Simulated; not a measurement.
# Lu3Hf2F: what a guessed cell relaxes into, part 3 of 3

Where does this trial cell of Lu3Hf2F go when cell and atoms are let free?

DFT PBE, scalar-relativistic, plane waves, PAW. Earlier steps stand in the parts before.

**5. Variant: mp_grid.grid [5, 5, 5]**

File input.yaml:

```yaml
crystal:
  lattice:
    - [3.300361514, 1.9054646085, 3.7042892221]
    - [-3.300361514, 1.9054646085, 3.7042892221]
    - [0.0, -3.810929217, 3.7042892221]
  atoms:
    - { symbol: Lu, position: [0.0, 0.5, 0.0] }
    - { symbol: Lu, position: [0.5, 0.0, 0.0] }
    - { symbol: Lu, position: [0.0, 0.0, 0.5] }
    - { symbol: Hf, position: [0.61638608, 0.61638608, 0.61638608] }
    - { symbol: Hf, position: [0.38361392, 0.38361392, 0.38361392] }
    - { symbol: F, position: [0.0, 0.0, 0.0] }
basis:
  ecutwfc: 420
kpoints:
  mp_grid: { grid: [5, 5, 5] }
hamiltonian:
  xc: pbe
scf:
  occupations: { method: gaussian, width: 0.1 }
output:
  forces: true
  eigenvalues: true
  stress: true
```

Command:

```console
> dft run input.yaml --threads 1 --pin off --max-ram 2560MiB --backend cpu --events-out ev --progress --plain --runs-dir out
```

The log of the run (excerpt; [...] marks lines left out):

```text
Warning: RAYON_NUM_THREADS=1 ignored (pool sized by the plan → 1); use --threads N
[...]
Pseudopotentials: kind: paw
Pseudopotential: Lu, paw, valence charge 25, recommended cutoff 420 eV (normal), Lu.paw
Pseudopotential: Hf, paw, valence charge 26, recommended cutoff 420 eV (normal), Hf.paw
Pseudopotential: F, paw, valence charge 7, recommended cutoff 420 eV (normal), F.paw
Functional definition: PBE
[...]
Crystal: 6 atoms, lattice volume = 139.771 Å³
[...]
  atom   3  Lu    -0.00000000    -0.00000000     0.00000000
  atom   4  Hf    -0.00000000     0.00000000     0.03821401
  atom   5  Hf     0.00000000     0.00000000    -0.03821401
  atom   6  F      0.00000000     0.00000000     0.00000000
[...]
--- Stress (GPa, compression-positive) ---
       -0.036016       0.000000       0.000000
        0.000000      -0.036016      -0.000000
        0.000000       0.000000       0.408648
  P = ⅓ Tr σ = 0.1122 GPa (1.122 kbar)
--- Band table (eV; the first three rows and the last of 19) ---
[...]
```

Run time: 50 s. Hardware: 1 thread of Intel Xeon at 2.50GHz (Skylake/Cascade Lake), shared host; peak memory 0.53 GiB.

```csv
run,ending,energy change,pressure (GPa),gap (eV),force (eV/Å),cycles,time
step 4,converged,0,0.0,0.00,0.00,-,4.9 min
variant,converged,+1.9 meV/atom,0.1,0.00,0.04,11,50 s
```

Changing the k-point mesh moves the energy by +1.9 meV/atom, and the largest force goes from 0.00 to 0.04 eV/Å. Sampling errors of the energy have no fixed sign.

**6. Outcome**

What follows sums up all 3 parts. Changes of volume or cell count from the first structure of part 1.

| quantity | value |
| --- | --- |
| symmetry at the end (tolerance 0.05 Å) | space group R-3m (No. 166) |
| conventional cell | a = 6.601 Å, b = 6.601 Å, c = 11.113 Å, α = 90.00°, β = 90.00°, γ = 120.00° |
| volume | 23.30 Å³/atom |
| energy over the elements (uncorrected; H, N, O, F and Cl as molecules) | -0.34 eV/atom |
| gap on the mesh | none (metal) |

What this shows: The space group R-3m (No. 166) is kept, and the volume per atom grows by 18.5 % from the first guess. A negative formation energy is needed for stability but isn't enough; other structures and compounds were not set against it here. No finished test with a distortion of lower symmetry is shown, so the end may be a saddle point. Spin-orbit coupling is left out for Hf, Lu.
